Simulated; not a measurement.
Relaxation of a periodic cell of 27 atoms, Si12N14O (host Si3N4, host structure P6_3/m, dopant O, one N atom removed), to a largest force component of 0.03 eV/Å in at most 60 steps.

The calculation used DFT PBE-D3(BJ), scalar-relativistic, plane waves, PAW. Settings: PAW set soft_1, cutoff 420 eV, k mesh 2x2x3, gaussian smearing 0.05 eV, no spin polarisation.

```xyz
27
Lattice="7.6044 0.0000 0.0000 -3.8022 6.5856 0.0000 0.0000 0.0000 5.8126" Properties=species:S:1:pos:R:3
Si 5.180 1.150 0.727
Si 1.595 5.061 2.180
Si 4.019 3.911 0.727
Si -1.378 5.436 2.180
Si 2.208 1.525 0.727
Si -0.217 2.674 2.180
N 5.209 0.201 2.180
N 2.430 4.612 0.727
N 4.826 4.411 2.180
N -1.407 6.384 0.727
N 1.372 1.974 2.180
O 6.581 2.175 0.727
N 0.000 4.390 2.180
Si 5.180 1.150 3.633
Si 1.595 5.061 5.086
Si 4.019 3.911 3.633
Si -1.378 5.436 5.086
Si 2.208 1.525 3.633
Si -0.217 2.674 5.086
N -1.023 2.175 3.633
N 5.209 0.201 5.086
N 2.430 4.612 3.633
N 4.826 4.411 5.086
N -1.407 6.384 3.633
N 1.372 1.974 5.086
N 3.802 2.195 3.633
N 0.000 4.390 5.086
```

Task: Where does it end, and by what steps?

Result: The run converged. Limits of this set-up: coarse k mesh, no spin, though dangling bonds at a vacancy may carry it, a small cell, in which the defect meets its images. After 7 steps the energy has fallen by 2.126 eV; Si3 moved furthest, 0.47 Å. Joined: Si1–Si3 (3.00 → 2.43 Å), Si3–Si5 (3.00 → 2.52 Å).

```csv
step,energy less start (eV),largest force component (eV/Å),accepted
0,0.0000,3.150,yes
1,-1.3788,2.513,yes
2,-2.0122,0.881,yes
3,-2.1018,0.287,yes
4,-2.1220,0.139,yes
5,-2.1246,0.060,yes
6,-2.1255,0.043,yes
7,-2.1259,0.017,yes
```

```xyz
27
Lattice="7.6044 0.0000 0.0000 -3.8022 6.5856 0.0000 0.0000 0.0000 5.8126" Properties=species:S:1:pos:R:3
Si 5.197 1.324 0.727
Si 1.628 5.112 2.140
Si 3.999 3.441 0.727
Si -1.476 5.404 2.148
Si 2.227 1.650 0.727
Si -0.153 2.760 2.234
N 5.250 0.280 2.146
N 2.462 4.594 0.727
N 4.811 4.250 2.149
N -1.478 6.431 0.727
N 1.348 1.975 2.214
O 6.852 2.154 0.727
N -0.006 4.455 2.163
Si 5.193 1.183 3.633
Si 1.628 5.112 5.126
Si 3.987 3.899 3.633
Si -1.476 5.404 5.118
Si 2.170 1.464 3.633
Si -0.153 2.760 5.032
N -1.028 2.233 3.633
N 5.250 0.280 5.120
N 2.429 4.677 3.633
N 4.811 4.250 5.117
N -1.539 6.322 3.633
N 1.348 1.975 5.052
N 3.758 2.160 3.633
N -0.006 4.455 5.102
```

Whether the end is a true minimum wasn't checked by a vibrational analysis.

The run took 59 s on 2 threads of Arm Neoverse V2, with other jobs on the host, peak memory 0.69 GiB.
